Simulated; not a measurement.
# InGa3N4: a line through an energy map, part 2 of 2

Aim: follow the energy of InGa₃N₄ (P3m1, No. 156; 8 atoms in the cell) along one coordinate, amplitude of mode 21 (529 cm⁻¹), with the other held at amplitude of mode 10 (192 cm⁻¹) = −0.094 Å.

DFT PBE, scalar-relativistic, plane waves, PAW.

### 7 Grid point (−0.094 Å, 0.061 Å)

The input, input.yaml:

```yaml
crystal:
  lattice:
    - [3.3033186128, 0.0, 0.0]
    - [-1.6516593064, 2.8607578355, 0.0]
    - [0.0, 0.0, 10.8305851611]
  atoms:
    - { symbol: In, position: [-0.0011751907, -0.0023503814, 0.9899062733] }
    - { symbol: Ga, position: [0.6666432081, 0.3332864162, 0.2600746483] }
    - { symbol: Ga, position: [0.6667397173, 0.3334794346, 0.7410753211] }
    - { symbol: Ga, position: [-1.70536e-05, -3.41071e-05, 0.5071711575] }
    - { symbol: "N", position: [0.6773281773, 0.3546563545, 0.0765005063] }
    - { symbol: "N", position: [0.6667863378, 0.3335726755, 0.5622175905] }
    - { symbol: "N", position: [-0.0007858169, -0.0015716338, 0.3221350242] }
    - { symbol: "N", position: [-0.0005240747, -0.0010481494, 0.7930089368] }
basis:
  ecutwfc: 520.0
kpoints:
  mp_grid: { grid: [12, 12, 4] }
hamiltonian:
  xc: pbe
scf:
  occupations: { method: gaussian, width: 0.05 }
output:
  forces: true
  stress: true
  eigenvalues: true
  write_density: true
  write_potential: true
  elf: true
  volumetric_format: npy
```

Started as:

```
dft run input.yaml --threads 2 --pin off --max-ram 4096MiB --backend cpu --events-out ev --progress --plain --runs-dir out
```

What it wrote:

```text
Warning: RAYON_NUM_THREADS=2 ignored (pool sized by the plan → 2); use --threads N
Engine: dft, aarch64-unknown-linux-gnu
Pseudopotentials: kind: paw
Pseudopotential: In, paw, valence charge 13, recommended cutoff 420 eV (normal), In.paw
Pseudopotential: Ga, paw, valence charge 13, recommended cutoff 420 eV (normal), Ga.paw
Pseudopotential: N, paw, valence charge 5, recommended cutoff 420 eV (normal), N.paw
Functional definition: PBE
  parameter kappa = 0.804
  parameter beta = 0.06672455060314922
  exchange = pbe_x(kappa = kappa, mu = beta*pi^2/3)
  correlation = pbe_c(beta = beta)
Crystal: 8 atoms, lattice volume = 102.349 Å³
Basis set: ecut = 520 eV, 2765 PW (Γ), exchange–correlation on 50×50×162 points (8 copies of the dense FFT grid, shifted against one another)
Bands: 44, of which v1, the nominal top of the filled ones, is band 36 counted from 1 (35 counted from 0)
Symmetry: 2 space group operations
Space group: Cm (ITA 8), of the structure as read, at distance tolerance 4.7e-5 Å
k-points: 164 of 576 (time reversal used)
Non-local potential: In, projectors of the file, l = 0: 2, l = 1: 2, l = 2: 2, l = 3: 2
Non-local potential: Ga, projectors of the file, l = 0: 2, l = 1: 2, l = 2: 3, l = 3: 1
Non-local potential: N, projectors of the file, l = 0: 2, l = 1: 2, l = 2: 1
PAW form: soft (Blöchl's): semilocal exchange-correlation on the pseudo side does not see the compensation charge
PAW one-centre angular grid: In, 590 points (default); XC on 64 Gauss nodes
PAW one-centre angular grid: Ga, 590 points (default); XC on 64 Gauss nodes
PAW one-centre angular grid: N, 110 points (default); XC on 64 Gauss nodes
Initial density: superposition of atomic densities (neutral atoms: chi_scale 0, normalization atom), corrected by the library's trained network
Initial wavefunctions: pseudopotential atomic-orbital guess
Functional: x = pbe(κ = 0.804, μ = 0.2195149727645171), c = pbe(β = 0.06672455060314922)
SCF iter   1: F=—  HF=-18484.793616 eV  |F-HF|=—  |Δ(HF+E_count)|=         —  Δρ=2.13e-3  dr2=4.55e-3  ethr=1.77e-3  ⟨swp⟩=6.5  Hψ=27620  notcnv=0  defer=7
preconditioner: auto → Resta (q_TF=auto, 2.573 Å⁻¹)  ε∞=4.9  [insulator: Δε(μ)=0.277 eV  Ē_g=15.820 eV  σ=0.050 eV  W_gap=1.00  n_scr=38 (ndim 8)  ℏωp=31.1 eV  f_vac=0.011  D(μ)=0.00/eV (n_scr^D=0)  ε∞_Penn≈4.9]
SCF iter   2: F=—  HF=-18484.793654 eV  |F-HF|=—  |Δ(HF+E_count)|=   3.76e-5  Δρ=9.43e-4  dr2=5.11e-4  ethr=6.33e-6  ⟨swp⟩=2.0  Hψ=14264  notcnv=0  defer=100
SCF iter   3: F=—  HF=-18484.793805 eV  |F-HF|=—  |Δ(HF+E_count)|=   1.51e-4  Δρ=4.73e-4  dr2=1.58e-4  ethr=7.10e-7  ⟨swp⟩=2.1  Hψ=8666  notcnv=0  defer=100
SCF iter   4: F=—  HF=-18484.793899 eV  |F-HF|=—  |Δ(HF+E_count)|=   9.38e-5  Δρ=1.23e-4  dr2=1.78e-5  ethr=2.20e-7  ⟨swp⟩=2.1  Hψ=12229  notcnv=0  defer=100
SCF iter   5: F=—  HF=-18484.793909 eV  |F-HF|=—  |Δ(HF+E_count)|=   9.96e-6  Δρ=4.98e-5  dr2=2.63e-6  ethr=2.47e-8  ⟨swp⟩=2.0  Hψ=12498  notcnv=0  defer=100
SCF iter   6: F=—  HF=-18484.793911 eV  |F-HF|=—  |Δ(HF+E_count)|=   1.65e-6  Δρ=2.06e-5  dr2=4.92e-7  ethr=3.66e-9  ⟨swp⟩=2.0  Hψ=12537  notcnv=0  defer=100
SCF iter   7: F=-18484.793911 eV  HF=-18484.793911 eV  |F-HF|=1.16e-9  |Δ(HF+E_count)|=   1.13e-7  Δρ=8.04e-6  dr2=6.27e-8  ethr=1.39e-10  ⟨swp⟩=13.4  Hψ=58057  notcnv=0
SCF 1 converged in 7 iterations: F = -18484.793911 eV  dr2 = 6.27e-8
  Residual-converged pass: ⟨swp⟩=1.0  Hψ=7877  notcnv=0  max |occ|·‖R‖ = 7.1e-9 eV (tolerance 1.0e-8 eV)  dr2=6.27e-8  dr2_onsite=1.26e-8  max |Δocc| = 4.6e-14
SCF converged after 7 iterations
Free energy (F): -18484.793911 eV
Harris-Foulkes:  -18484.793911 eV  (|F-HF|=1.16e-9)
Internal energy: -18484.793911 eV  (E = F + TS)
E sigma→0 (E₀):  -18484.793911 eV
Entropy (-TS):   -0.000000 eV (-0.000 meV/atom)
Fermi energy:    9.892486 eV
--- Per-component energies (eV) ---
  E_band       = -47.044541
  E_kinetic    = 1109.358157
  E_local      = -7333.466385  (includes V_loc(G=0)·N_el)
  E_nonlocal   = 1839.659898
  E_hartree    = 3277.289650
  E_xc         = -658.603100
  E_vxc        = -574.122287  (∫ρ·V_xc dr)
  E_paw        = -10648.024997  (= ΣΔE_a)
  E_vpaw       = -1643.060315  (= ΣTr[D̂ρ^β])
  E_aug_tail   = 0.000007  (compensation charges beyond the density's cutoff)
  E_ewald      = -6071.007140
  E_smearing   = -0.000000  (= −TS)
  E_closure    = -0.000000  (closes the sum)
  Σ components = -18484.793911   (vs F -18484.793911, Δ=0.00e0)
--- Forces (eV/Å), atoms counted from 1 ---
  atom   1  In     0.00000000     0.77610312     1.46072835
  atom   2  Ga     0.00000000     0.02199495    -0.02452946
  atom   3  Ga     0.00000000    -0.03443148    -0.27131249
  atom   4  Ga     0.00000000     0.00659904    -0.84497540
  atom   5  N      0.00000000    -0.86632958     0.06603665
  atom   6  N      0.00000000    -0.01054274    -0.18036461
  atom   7  N      0.00000000     0.05926985    -0.15107147
  atom   8  N      0.00000000     0.04734651    -0.05447856
  max |Σ_I F_I| component: 3.30e-5 eV/Å
--- Stress (GPa, compression-positive) ---
       -1.690658       0.000000       0.000000
        0.000000       0.861154      -0.870872
        0.000000      -0.870872       0.596895
  P = ⅓ Tr σ = -0.0775 GPa (-0.775 kbar)
--- Band table (eV; the first three rows and the last of 164) ---
  k-point 0: bands = ["-6.4996", "-6.0472", "-5.4895", "-5.2526", "-4.6545", "-4.6532", "-4.4651", "-4.4649", "-4.3979", "-4.3132", "-4.3130", "-4.1458", "-4.1456", "-3.9955", "-3.9802", "-3.9739", "-3.9480", "-3.8130", "-3.8042", "-3.7959", "-3.7566", "-3.5816", "-3.5692", "-2.5184", "2.5973", "5.3392", "5.5561", "7.8157", "7.8394", "8.4481", "8.4556", "8.9345", "8.9692", "9.0822", "9.6640", "9.7493", "10.0274", "12.3256", "12.7652", "13.0166", "16.3545", "17.6462", "17.9354", "18.2143"]
  k-point 1: bands = ["-6.4943", "-6.0521", "-5.4949", "-5.2529", "-4.6545", "-4.6532", "-4.4651", "-4.4649", "-4.3982", "-4.3132", "-4.3130", "-4.1457", "-4.1455", "-4.0220", "-3.9830", "-3.9805", "-3.9549", "-3.9478", "-3.8042", "-3.8016", "-3.5838", "-3.5692", "-3.4521", "-2.6590", "2.8388", "4.4356", "6.4966", "7.8210", "7.8433", "8.4266", "8.4418", "8.4896", "8.9564", "8.9830", "9.6571", "9.7456", "10.5448", "12.1182", "12.6264", "13.1593", "16.4137", "17.8394", "17.9135", "18.2077"]
  k-point 2: bands = ["-6.4889", "-6.0573", "-5.5002", "-5.2532", "-4.6545", "-4.6532", "-4.4652", "-4.4649", "-4.3985", "-4.3132", "-4.3130", "-4.1456", "-4.1453", "-4.0771", "-3.9878", "-3.9808", "-3.9642", "-3.9476", "-3.8042", "-3.8016", "-3.5831", "-3.5692", "-3.1552", "-2.9080", "3.3330", "3.7001", "7.4051", "7.6502", "7.8268", "7.8473", "8.4085", "8.4284", "8.9771", "8.9963", "9.6504", "9.7417", "11.0487", "11.7541", "12.5833", "13.2315", "16.4733", "17.8644", "18.2013", "18.2148"]
  k-point 163: bands = ["-5.9754", "-5.7716", "-5.4432", "-5.1810", "-4.5686", "-4.5081", "-4.4841", "-4.4278", "-4.2401", "-4.1930", "-4.1716", "-4.1196", "-3.9884", "-3.9328", "-3.9176", "-3.8597", "-3.8317", "-3.7865", "-3.7323", "-3.6035", "-3.0057", "-2.5786", "-2.2556", "-1.5400", "3.1256", "3.5413", "4.0577", "4.8309", "5.1128", "5.8596", "6.2957", "6.5674", "6.8255", "7.4331", "7.8402", "8.0098", "13.4924", "14.8040", "14.9516", "15.2135", "15.9908", "16.2919", "16.5374", "16.7313"]
```

It took 69 s on 2 threads of Arm Neoverse V1, shared host; peak memory 0.9 GiB.

Axes a, b and c in the maps are those of this run's conventional cell (a, b, c = 5.722, 3.303, 10.831 Å).

Density in a lattice plane of the grid's cell (edges 5.72 and 10.83 Å, at 0.000 of the third edge), which holds In and Ga and N.

Ten even steps from '0' (0.03 e/Å³) to '9' (48.81 e/Å³):
```
100000000000
000000000000
000000000000
000000000000
000000019100
000000001000
000000000000
000000000000
100000000000
910000000001
000000000000
000000000000
000000000000
000000001000
000000019100
000000000000
000000000000
000000000000
000000000000
210000000001
```
Columns run along the first of these edges and rows up along the second, over one cell in 12 and 20 even steps from the bottom left corner. Atoms in the plane (fractional): In at (1.00, 0.99), Ga at (0.67, 0.26), Ga at (0.67, 0.74), Ga at (1.00, 0.51), N at (0.68, 0.08), N at (0.67, 0.56), N at (1.00, 0.32), N at (1.00, 0.79).

ELF in the same plane.

Ten even steps from ' ' (0.00) to '@' (0.83):
```
  ::--..  ....::::::::..
::::::              ::::
@@@@++      ......::++@@
  %%##..    ..::..::##%%
%%@@**..  ..::  ::  ==@@
**++::      ::::  ..::++
            --++**++::  
::....    ..**@@##@@**::
  ..::    ..##%%..@@**..
--  ::..  ..++@@@@@@--  
..::::      ..::--::..::
%%##--              --##
++@@**..    ..::::::##@@
--@@##..  ..::..  ..**@@
%%%%==..  ..::  ::  --%%
::..        ::::..::....
            --##%%%%==  
::....    ..**@@==%%%%::
::::....  ..##@@--@@++::
    ::..  ..--##%%##::  
```
Columns run along the first of these edges and rows up along the second, over one cell in 12 and 20 even steps from the bottom left corner. Atoms in the plane (fractional): In at (1.00, 0.99), Ga at (0.67, 0.26), Ga at (0.67, 0.74), Ga at (1.00, 0.51), N at (0.68, 0.08), N at (0.67, 0.56), N at (1.00, 0.32), N at (1.00, 0.79).

Both are smooth fields of the valence electrons: close to the nuclei they are not physical.

Maxima of ELF outside the ion cores: 0.86 on the N–Ga line, 0.7 Å from N; 0.85 in the shell around N, 0.6 Å from N; 0.83 on the N–In line, 0.7 Å from N.

Energy on the map's scale: 151 meV.

### 8 Grid point (−0.094 Å, 0.122 Å)

The input, input.yaml:

```yaml
crystal:
  lattice:
    - [3.3033186128, 0.0, 0.0]
    - [-1.6516593064, 2.8607578355, 0.0]
    - [0.0, 0.0, 10.8305851611]
  atoms:
    - { symbol: In, position: [-0.0023503814, -0.0047007627, 0.9899062733] }
    - { symbol: Ga, position: [0.6666197495, 0.3332394991, 0.2600746483] }
    - { symbol: Ga, position: [0.666812768, 0.3336255359, 0.7410753211] }
    - { symbol: Ga, position: [-3.41071e-05, -6.82143e-05, 0.5071711575] }
    - { symbol: "N", position: [0.6879896879, 0.3759793758, 0.0765005063] }
    - { symbol: "N", position: [0.6669060088, 0.3338120177, 0.5622175905] }
    - { symbol: "N", position: [-0.0015716338, -0.0031432675, 0.3221350242] }
    - { symbol: "N", position: [-0.0010481494, -0.0020962988, 0.7930089368] }
basis:
  ecutwfc: 520.0
kpoints:
  mp_grid: { grid: [12, 12, 4] }
hamiltonian:
  xc: pbe
scf:
  occupations: { method: gaussian, width: 0.05 }
output:
  forces: true
  stress: true
  eigenvalues: true
```

Started as:

```
dft run input.yaml --threads 2 --pin off --max-ram 4096MiB --backend cpu --events-out ev --progress --plain --runs-dir out
```

What it wrote (excerpt; [...] marks lines left out):

```text
Warning: RAYON_NUM_THREADS=2 ignored (pool sized by the plan → 2); use --threads N
[...]
[... 5 set-up lines as earlier in the session ...]
[...]
Crystal: 8 atoms, lattice volume = 102.349 Å³
Basis set: ecut = 520 eV, 2765 PW (Γ), exchange–correlation on 50×50×162 points (8 copies of the dense FFT grid, shifted against one another)
Bands: 44, of which v1, the nominal top of the filled ones, is band 36 counted from 1 (35 counted from 0)
[... 2 set-up lines as earlier in the session ...]
k-points: 164 of 576 (time reversal used)
[...]
SCF converged after 7 iterations
Free energy (F): -18484.700770 eV
[...]
E sigma→0 (E₀):  -18484.700770 eV
Entropy (-TS):   -0.000001 eV (-0.000 meV/atom)
Fermi energy:    9.915664 eV
[...]
--- Forces (eV/Å), atoms counted from 1 ---
  atom   1  In     0.00000000     1.73966067     1.23022013
  atom   2  Ga     0.00000000     0.04504950    -0.04795356
  atom   3  Ga     0.00000000    -0.06973016    -0.27003726
  atom   4  Ga     0.00000000     0.01361500    -0.84244579
  atom   5  N      0.00000000    -1.92720726     0.31914219
  atom   6  N      0.00000000    -0.02079854    -0.18210041
  atom   7  N      0.00000000     0.12155312    -0.15025259
  atom   8  N      0.00000000     0.09787630    -0.05654498
[...]
--- Stress (GPa, compression-positive) ---
       -2.704659       0.000000       0.000000
        0.000000       2.606212      -2.008791
        0.000000      -2.008792       0.883303
  P = ⅓ Tr σ = 0.2616 GPa (2.616 kbar)
--- Band table (eV; the first three rows and the last of 164) ---
[...]
```

Run time: 45 s. Hardware: 2 threads of Arm Neoverse V1, shared host; peak memory 0.9 GiB.

That is 244 meV from the zero.

### 9 Results

This closing draws on all 2 parts.

```
amplitude of mode 21 (529 cm⁻¹), largest displacement (Å)  step  energy (meV)  slope (meV per Å)  pressure (GPa)  band gap on the k-mesh (eV)  largest force on an atom (eV/Å)
                                                   −0.122     3           214              −1385            0.15                        0.245                             1.70
                                                   −0.061     4           147               −773           −0.09                        0.279                             1.59
                                                    0.000     5           123                  0           −0.18                        0.320                             1.53
                                                    0.061     7           151                959           −0.08                        0.278                             1.65
                                                    0.122     8           244               2134            0.26                        0.239                             2.13
```

Energies count from the relaxed high-symmetry cell. Slopes come from the forces (and the stress, where the cell changes), not from differences of energies.

```
                                                               run       outcome
step 6, run with xc_grid 4, occupations.width 0.2 (against step 5)  0.0 meV/atom
```

In words: The lowest point of the line is at 0.000 Å, 123 meV from the zero. A fit to energies and slopes at the lowest point and its two neighbours puts the minimum at 0.0000 Å, with a curvature of about 14000 meV per Å². The well is lopsided: two grid steps out, the energy rises by 91 meV towards smaller values and 121 meV towards larger ones. The highest point computed, at 0.122 Å, lies 121 meV above the lowest. This is one cut through a surface in two coordinates; the map's lowest point lies off it.

The gaps are Kohn-Sham values of a semilocal functional, not quasiparticle or optical gaps. Such gaps usually fall short of the measured ones.
